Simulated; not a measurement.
# C54H38: one molecule under many settings, part 3 of 3

Gaussian basis; the settings change from run to run.

### Step 4. PBE0/def2-SVP

Set apart from the defaults: density fitting with def2-universal-jkfit, a grid of angular degree 11.

The input, in.yaml:

```yaml
crystal:
  periodic: [false, false, false]
  atoms:
    - {symbol: C, position_ang: [-18.793345, 0.130696, 0.223939]}
    - {symbol: C, position_ang: [-18.101619, -0.592098, -0.761852]}
    - {symbol: C, position_ang: [-16.700624, -0.596627, -0.781299]}
    - {symbol: C, position_ang: [-15.956728, 0.120857, 0.184544]}
    - {symbol: C, position_ang: [-14.474049, 0.115548, 0.164075]}
    - {symbol: C, position_ang: [-13.723360, 0.154813, 1.361643]}
    - {symbol: C, position_ang: [-12.325926, 0.148810, 1.342506]}
    - {symbol: C, position_ang: [-11.608109, 0.104458, 0.124706]}
    - {symbol: C, position_ang: [-10.127358, 0.098011, 0.104637]}
    - {symbol: C, position_ang: [-9.409126, -0.584711, -0.904223]}
    - {symbol: C, position_ang: [-8.011949, -0.591413, -0.922822]}
    - {symbol: C, position_ang: [-7.261019, 0.083170, 0.067450]}
    - {symbol: C, position_ang: [-5.780633, 0.073995, 0.049334]}
    - {symbol: C, position_ang: [-5.060559, 0.045290, -1.167216]}
    - {symbol: C, position_ang: [-3.663422, 0.036190, -1.183860]}
    - {symbol: C, position_ang: [-2.913708, 0.053490, 0.015072]}
    - {symbol: C, position_ang: [-1.433247, 0.041240, -0.002072]}
    - {symbol: C, position_ang: [-0.715195, -0.618094, -1.026315]}
    - {symbol: C, position_ang: [0.681927, -0.631157, -1.041587]}
    - {symbol: C, position_ang: [1.433779, 0.013453, -0.032415]}
    - {symbol: C, position_ang: [2.914249, -0.003039, -0.046515]}
    - {symbol: C, position_ang: [3.659572, -0.021549, 1.154872]}
    - {symbol: C, position_ang: [5.056658, -0.040375, 1.142169]}
    - {symbol: C, position_ang: [5.780235, -0.037738, -0.072655]}
    - {symbol: C, position_ang: [7.260895, -0.056686, -0.085732]}
    - {symbol: C, position_ang: [7.995473, 0.608498, -1.094533]}
    - {symbol: C, position_ang: [9.392716, 0.591912, -1.105378]}
    - {symbol: C, position_ang: [10.126946, -0.093553, -0.110114]}
    - {symbol: C, position_ang: [11.607695, -0.112366, -0.122175]}
    - {symbol: C, position_ang: [12.352649, 0.991690, -0.597562]}
    - {symbol: C, position_ang: [13.750101, 0.973949, -0.607987]}
    - {symbol: C, position_ang: [14.473795, -0.148270, -0.143593]}
    - {symbol: C, position_ang: [15.956481, -0.166727, -0.154280]}
    - {symbol: C, position_ang: [16.685866, 0.487695, -1.174176]}
    - {symbol: C, position_ang: [18.086769, 0.470838, -1.184209]}
    - {symbol: C, position_ang: [18.793932, -0.202008, -0.174440]}
    - {symbol: C, position_ang: [18.084665, -0.857159, 0.845464]}
    - {symbol: C, position_ang: [16.683786, -0.839350, 0.855204]}
    - {symbol: C, position_ang: [13.729256, -1.252211, 0.331532]}
    - {symbol: C, position_ang: [12.331809, -1.234870, 0.342064]}
    - {symbol: C, position_ang: [9.392355, -0.760288, 0.897526]}
    - {symbol: C, position_ang: [7.995219, -0.741081, 0.910332]}
    - {symbol: C, position_ang: [5.034931, -0.016700, -1.274089]}
    - {symbol: C, position_ang: [3.637727, -0.001732, -1.261311]}
    - {symbol: C, position_ang: [0.716056, 0.673326, 0.991641]}
    - {symbol: C, position_ang: [-0.681022, 0.687300, 1.005979]}
    - {symbol: C, position_ang: [-3.634282, 0.081756, 1.231533]}
    - {symbol: C, position_ang: [-5.031360, 0.092717, 1.248300]}
    - {symbol: C, position_ang: [-7.979002, 0.765979, 1.076360]}
    - {symbol: C, position_ang: [-9.376158, 0.773700, 1.094064]}
    - {symbol: C, position_ang: [-12.359425, 0.065930, -1.072923]}
    - {symbol: C, position_ang: [-13.756886, 0.070766, -1.053657]}
    - {symbol: C, position_ang: [-16.668465, 0.843590, 1.170464]}
    - {symbol: C, position_ang: [-18.069446, 0.848631, 1.190054]}
    - {symbol: H, position_ang: [-19.893814, 0.134572, 0.239253]}
    - {symbol: H, position_ang: [-18.658575, -1.166229, -1.519028]}
    - {symbol: H, position_ang: [-16.169334, -1.189470, -1.541819]}
    - {symbol: H, position_ang: [-14.247881, 0.152012, 2.329353]}
    - {symbol: H, position_ang: [-11.775957, 0.140903, 2.295863]}
    - {symbol: H, position_ang: [-9.959058, -1.154065, -1.668613]}
    - {symbol: H, position_ang: [-7.487396, -1.165603, -1.701343]}
    - {symbol: H, position_ang: [-5.609241, 0.069222, -2.120782]}
    - {symbol: H, position_ang: [-3.138450, 0.053341, -2.150737]}
    - {symbol: H, position_ang: [-1.265172, -1.164824, -1.806963]}
    - {symbol: H, position_ang: [1.205376, -1.186631, -1.834281]}
    - {symbol: H, position_ang: [3.130273, -0.041448, 2.119471]}
    - {symbol: H, position_ang: [5.603047, -0.038584, 2.097357]}
    - {symbol: H, position_ang: [7.458417, 1.166451, -1.876590]}
    - {symbol: H, position_ang: [9.930121, 1.107211, -1.915966]}
    - {symbol: H, position_ang: [11.824446, 1.897688, -0.931803]}
    - {symbol: H, position_ang: [14.296234, 1.866350, -0.949986]}
    - {symbol: H, position_ang: [16.143026, 0.994474, -1.986478]}
    - {symbol: H, position_ang: [18.631615, 0.980292, -1.993916]}
    - {symbol: H, position_ang: [19.894376, -0.215846, -0.182279]}
    - {symbol: H, position_ang: [18.628177, -1.379997, 1.647503]}
    - {symbol: H, position_ang: [16.140051, -1.332704, 1.675150]}
    - {symbol: H, position_ang: [14.257758, -2.158340, 0.664967]}
    - {symbol: H, position_ang: [11.786107, -2.127285, 0.684645]}
    - {symbol: H, position_ang: [9.930017, -1.289359, 1.699008]}
    - {symbol: H, position_ang: [7.457391, -1.285371, 1.701419]}
    - {symbol: H, position_ang: [5.563631, -0.031631, -2.239084]}
    - {symbol: H, position_ang: [3.091539, 0.031272, -2.216092]}
    - {symbol: H, position_ang: [1.266845, 1.218349, 1.772971]}
    - {symbol: H, position_ang: [-1.203654, 1.244430, 1.797974]}
    - {symbol: H, position_ang: [-3.086685, 0.056569, 2.185585]}
    - {symbol: H, position_ang: [-5.557278, 0.076317, 2.214754]}
    - {symbol: H, position_ang: [-7.428433, 1.334434, 1.841009]}
    - {symbol: H, position_ang: [-9.900148, 1.348622, 1.872373]}
    - {symbol: H, position_ang: [-11.835830, 0.069630, -2.041041]}
    - {symbol: H, position_ang: [-14.307777, 0.077680, -2.006595]}
    - {symbol: H, position_ang: [-16.112151, 1.432659, 1.915892]}
    - {symbol: H, position_ang: [-18.601163, 1.426433, 1.962385]}
basis:
  gaussian: {orbitals: def2-SVP, fitting: {mean_field: def2-universal-jkfit}, final_grid: {core_spheres: 5, valence_spheres: 4, degree: 11}}
hamiltonian: {xc: {name: PBE0}}
scf: {omitted_lower_state_checks: [starts]}
output: {forces: true}
```

Command:

```bash
> dft run in.yaml --threads 4 --pin off --events-out ev --progress --plain --max-ram 66560MiB --backend cuda --devices 0, --max-vram 37GiB
```

Standard output:

```text
Functional definition: PBE0
  name "PBE0"
  cite "Adamo & Barone, J. Chem. Phys. 110, 6158 (1999) doi:10.1063/1.478522"
  cite "Perdew, Burke & Ernzerhof, Phys. Rev. Lett. 77, 3865 (1996) doi:10.1103/PhysRevLett.77.3865"
  parent pbe
  parameter a = 0.25
  parameter kappa = 0.804
  parameter beta = 0.06672455060314922
  exchange = (1 - a)*pbe_x(kappa = kappa, mu = beta*pi^2/3) + a*exact_x
  correlation = pbe_c(beta = beta)
these checks for a lower state are left out or cut short: starts
4734 factors; integrals over basis functions are off by at most 2.2e-1 eV
mean field evaluation 1: about -56474.4244 eV, gradient 1.2e2 eV
mean field evaluation 2: about -56482.2049 eV, gradient 1.1e2 eV
mean field evaluation 4: about -56512.0543 eV, gradient 3.6e0 eV
mean field evaluation 8: about -56512.0381 eV, gradient 1.9e0 eV
mean field evaluation 16: about -56512.0493 eV, gradient 3.8e-3 eV
mean field -56512.04928648 eV, -2076.7795060352 hartree, gradient 4.6e-5 eV, S^2 0.000000; 0 other end points of the search recorded, 0 dependent functions left out
the calculation of the forces begins
reference -56512.04933483 eV, -2076.7795078123 hartree; 181, 181 occupied and 765, 765 virtual orbitals, 4734 factors
Total energy: -56512.04933483 eV, -2076.7795078123 hartree
Atom 0 at   -18.793345     0.130696     0.223939 Å, force     0.232887    -0.000648    -0.000023 eV/Å
Atom 1 at   -18.101619    -0.592098    -0.761852 Å, force     0.171421     0.091904     0.162932 eV/Å
Atom 2 at   -16.700624    -0.596627    -0.781299 Å, force    -0.206258     0.007475     0.165419 eV/Å
Atom 3 at   -15.956728     0.120857     0.184544 Å, force    -0.245016     0.001316     0.004307 eV/Å
Atom 4 at   -14.474049     0.115548     0.164075 Å, force     0.373346    -0.004330    -0.008291 eV/Å
Atom 5 at   -13.723360     0.154813     1.361643 Å, force     0.068378    -0.029502    -0.252478 eV/Å
Atom 6 at   -12.325926     0.148810     1.342506 Å, force    -0.063182    -0.034323    -0.252732 eV/Å
Atom 7 at   -11.608109     0.104458     0.124706 Å, force    -0.374998     0.003846     0.008876 eV/Å
Atom 8 at   -10.127358     0.098011     0.104637 Å, force     0.216434    -0.000002    -0.005519 eV/Å
Atom 9 at    -9.409126    -0.584711    -0.904223 Å, force     0.205481     0.003308     0.172032 eV/Å
Atom 10 at    -8.011949    -0.591413    -0.922822 Å, force    -0.200826    -0.000449     0.175985 eV/Å
Atom 11 at    -7.261019     0.083170     0.067450 Å, force    -0.221207    -0.000187     0.005043 eV/Å
Atom 12 at    -5.780633     0.073995     0.049334 Å, force     0.367306    -0.003589    -0.006258 eV/Å
Atom 13 at    -5.060559     0.045290    -1.167216 Å, force     0.068792     0.028614     0.242687 eV/Å
Atom 14 at    -3.663422     0.036190    -1.183860 Å, force    -0.063783     0.021141     0.241387 eV/Å
Atom 15 at    -2.913708     0.053490     0.015072 Å, force    -0.367510     0.002484     0.005883 eV/Å
Atom 16 at    -1.433247     0.041240    -0.002072 Å, force     0.199564    -0.001969    -0.002710 eV/Å
Atom 17 at    -0.715195    -0.618094    -1.026315 Å, force     0.218248    -0.019793     0.168705 eV/Å
Atom 18 at     0.681927    -0.631157    -1.041587 Å, force    -0.211689    -0.007976     0.172309 eV/Å
Atom 19 at     1.433779     0.013453    -0.032415 Å, force    -0.203669     0.001814     0.000510 eV/Å
Atom 20 at     2.914249    -0.003039    -0.046515 Å, force     0.358787    -0.002848    -0.001216 eV/Å
Atom 21 at     3.659572    -0.021549     1.154872 Å, force     0.060303    -0.015651    -0.244194 eV/Å
Atom 22 at     5.056658    -0.040375     1.142169 Å, force    -0.076795     0.051974    -0.252711 eV/Å
Atom 23 at     5.780235    -0.037738    -0.072655 Å, force    -0.381245     0.004441     0.001108 eV/Å
Atom 24 at     7.260895    -0.056686    -0.085732 Å, force     0.281036    -0.002086    -0.002481 eV/Å
Atom 25 at     7.995473     0.608498    -1.094533 Å, force     0.167667    -0.046619     0.161531 eV/Å
Atom 26 at     9.392716     0.591912    -1.105378 Å, force    -0.124050    -0.069045     0.144453 eV/Å
Atom 27 at    10.126946    -0.093553    -0.110114 Å, force    -0.306981     0.002292     0.001440 eV/Å
Atom 28 at    11.607695    -0.112366    -0.122175 Å, force     0.273616    -0.000851     0.000484 eV/Å
Atom 29 at    12.352649     0.991690    -0.597562 Å, force     0.194224    -0.244529     0.036001 eV/Å
Atom 30 at    13.750101     0.973949    -0.607987 Å, force    -0.196494    -0.222979     0.038363 eV/Å
Atom 31 at    14.473795    -0.148270    -0.143593 Å, force    -0.262224     0.001747     0.000281 eV/Å
Atom 32 at    15.956481    -0.166727    -0.154280 Å, force     0.292768    -0.001505    -0.002054 eV/Å
Atom 33 at    16.685866     0.487695    -1.174176 Å, force     0.151297    -0.073227     0.152476 eV/Å
Atom 34 at    18.086769     0.470838    -1.184209 Å, force    -0.164062    -0.090950     0.161575 eV/Å
Atom 35 at    18.793932    -0.202008    -0.174440 Å, force    -0.255714    -0.001078     0.003421 eV/Å
Atom 36 at    18.084665    -0.857159     0.845464 Å, force    -0.162494     0.110683    -0.169293 eV/Å
Atom 37 at    16.683786    -0.839350     0.855204 Å, force     0.156383     0.052845    -0.139215 eV/Å
Atom 38 at    13.729256    -1.252211     0.331532 Å, force    -0.198466     0.235835    -0.043059 eV/Å
Atom 39 at    12.331809    -1.234870     0.342064 Å, force     0.194519     0.231552    -0.033052 eV/Å
Atom 40 at     9.392355    -0.760288     0.897526 Å, force    -0.118401     0.088845    -0.154458 eV/Å
Atom 41 at     7.995219    -0.741081     0.910332 Å, force     0.171119     0.024581    -0.152380 eV/Å
Atom 42 at     5.034931    -0.016700    -1.274089 Å, force    -0.068969    -0.044962     0.253751 eV/Å
Atom 43 at     3.637727    -0.001732    -1.261311 Å, force     0.068891     0.008343     0.241430 eV/Å
Atom 44 at     0.716056     0.673326     0.991641 Å, force    -0.216195     0.012861    -0.165637 eV/Å
Atom 45 at    -0.681022     0.687300     1.005979 Å, force     0.214992     0.014085    -0.173959 eV/Å
Atom 46 at    -3.634282     0.081756     1.231533 Å, force    -0.066450    -0.023629    -0.241341 eV/Å
Atom 47 at    -5.031360     0.092717     1.248300 Å, force     0.066375    -0.026441    -0.243140 eV/Å
Atom 48 at    -7.979002     0.765979     1.076360 Å, force    -0.203255    -0.003962    -0.172612 eV/Å
Atom 49 at    -9.376158     0.773700     1.094064 Å, force     0.203220     0.000493    -0.174707 eV/Å
Atom 50 at   -12.359425     0.065930    -1.072923 Å, force    -0.063175     0.024527     0.252420 eV/Å
Atom 51 at   -13.756886     0.070766    -1.053657 Å, force     0.069273     0.040059     0.252697 eV/Å
Atom 52 at   -16.668465     0.843590     1.170464 Å, force    -0.208994    -0.017522    -0.159094 eV/Å
Atom 53 at   -18.069446     0.848631     1.190054 Å, force     0.165408    -0.084139    -0.169661 eV/Å
Atom 54 at   -19.893814     0.134572     0.239253 Å, force     0.237094    -0.000861    -0.004589 eV/Å
Atom 55 at   -18.658575    -1.166229    -1.519028 Å, force     0.170320     0.190273     0.165588 eV/Å
Atom 56 at   -16.169334    -1.189470    -1.541819 Å, force    -0.138249     0.253572     0.168829 eV/Å
Atom 57 at   -14.247881     0.152012     2.329353 Å, force     0.212359     0.003601    -0.198370 eV/Å
Atom 58 at   -11.775957     0.140903     2.295863 Å, force    -0.228440     0.002330    -0.184593 eV/Å
Atom 59 at    -9.959058    -1.154065    -1.668613 Å, force     0.143923     0.238920     0.153996 eV/Å
Atom 60 at    -7.487396    -1.165603    -1.701343 Å, force    -0.131647     0.242123     0.158798 eV/Å
Atom 61 at    -5.609241     0.069222    -2.120782 Å, force     0.221176    -0.006955     0.177610 eV/Å
Atom 62 at    -3.138450     0.053341    -2.150737 Å, force    -0.215286    -0.002157     0.182253 eV/Å
Atom 63 at    -1.265172    -1.164824    -1.806963 Å, force     0.134207     0.239161     0.163108 eV/Å
Atom 64 at     1.205376    -1.186631    -1.834281 Å, force    -0.124673     0.239093     0.167647 eV/Å
Atom 65 at     3.130273    -0.041448     2.119471 Å, force     0.220856    -0.000891    -0.182055 eV/Å
Atom 66 at     5.603047    -0.038584     2.097357 Å, force    -0.220397     0.006761    -0.181528 eV/Å
Atom 67 at     7.458417     1.166451    -1.876590 Å, force     0.161717    -0.221586     0.163511 eV/Å
Atom 68 at     9.930121     1.107211    -1.915966 Å, force    -0.181190    -0.200225     0.148035 eV/Å
Atom 69 at    11.824446     1.897688    -0.931803 Å, force     0.122712    -0.216608     0.100562 eV/Å
Atom 70 at    14.296234     1.866350    -0.949986 Å, force    -0.131160    -0.216245     0.100033 eV/Å
Atom 71 at    16.143026     0.994474    -1.986478 Å, force     0.173783    -0.197897     0.141533 eV/Å
Atom 72 at    18.631615     0.980292    -1.993916 Å, force    -0.156596    -0.175880     0.169713 eV/Å
Atom 73 at    19.894376    -0.215846    -0.182279 Å, force    -0.235806     0.002794     0.000518 eV/Å
Atom 74 at    18.628177    -1.379997     1.647503 Å, force    -0.159262     0.173585    -0.164979 eV/Å
Atom 75 at    16.140051    -1.332704     1.675150 Å, force     0.169708     0.202078    -0.150608 eV/Å
Atom 76 at    14.257758    -2.158340     0.664967 Å, force    -0.119341     0.221173    -0.096805 eV/Å
Atom 77 at    11.786107    -2.127285     0.684645 Å, force     0.133474     0.212371    -0.103040 eV/Å
Atom 78 at     9.930017    -1.289359     1.699008 Å, force    -0.186136     0.197274    -0.138698 eV/Å
Atom 79 at     7.457391    -1.285371     1.701419 Å, force     0.154985     0.226940    -0.173177 eV/Å
Atom 80 at     5.563631    -0.031631    -2.239084 Å, force    -0.219839    -0.000434     0.184861 eV/Å
Atom 81 at     3.091539     0.031272    -2.216092 Å, force     0.220480    -0.005638     0.179701 eV/Å
Atom 82 at     1.266845     1.218349     1.772971 Å, force    -0.131888    -0.237585    -0.165535 eV/Å
Atom 83 at    -1.203654     1.244430     1.797974 Å, force     0.126716    -0.241459    -0.165397 eV/Å
Atom 84 at    -3.086685     0.056569     2.185585 Å, force    -0.222458     0.005144    -0.175312 eV/Å
Atom 85 at    -5.557278     0.076317     2.214754 Å, force     0.214268     0.003613    -0.184117 eV/Å
Atom 86 at    -7.428433     1.334434     1.841009 Å, force    -0.142601    -0.238496    -0.153541 eV/Å
Atom 87 at    -9.900148     1.348622     1.872373 Å, force     0.132986    -0.242794    -0.159337 eV/Å
Atom 88 at   -11.835830     0.069630    -2.041041 Å, force    -0.217166    -0.000995     0.193675 eV/Å
Atom 89 at   -14.307777     0.077680    -2.006595 Å, force     0.223348    -0.005523     0.190176 eV/Å
Atom 90 at   -16.112151     1.432659     1.915892 Å, force    -0.151007    -0.248589    -0.162231 eV/Å
Atom 91 at   -18.601163     1.426433     1.962385 Å, force     0.159400    -0.192267    -0.171467 eV/Å
Dipole moment:     0.000011    -0.001700     0.000944 e Å
Checks for a lower state left out: starts
```

It took 13 s on 1 × H100 (card shared with other runs) with 4 threads of AMD EPYC 7R13, shared host; peak host memory 2.7 GiB.

Largest force 0.381 eV/Å, dipole 0.01 D.

### Step 5. The runs in one table

```tsv
level	charge	multiplicity	geometry	functions	energy (eV)	time
HF/def2-SVP	0	3	shaken	946	-56202.100	87 s
wPBEh/6-31G*	1	2	scaled, point charge	886	-56528.380	29 s
PBE0/def2-SVP	0	1	relaxed	946	-56512.049	13 s
```

### Step 6. Outcome

The summary covers parts 1 to 3.

| quantity | value |
| --- | --- |
| runs | 3 |
| quickest | PBE0/def2-SVP, 13 s |
| slowest | HF/def2-SVP, 87 s |

In words: The runs differ in state or geometry as well as level, so their energies can't be set against each other. HF/def2-SVP took 7 times as long as PBE0/def2-SVP. The jobs differ in tasks and options as well as level. At the PBE-D4/def2-SVP geometry and in the same state, runs without warnings or point charges leave forces up to 0.38 eV/Å (PBE0/def2-SVP).
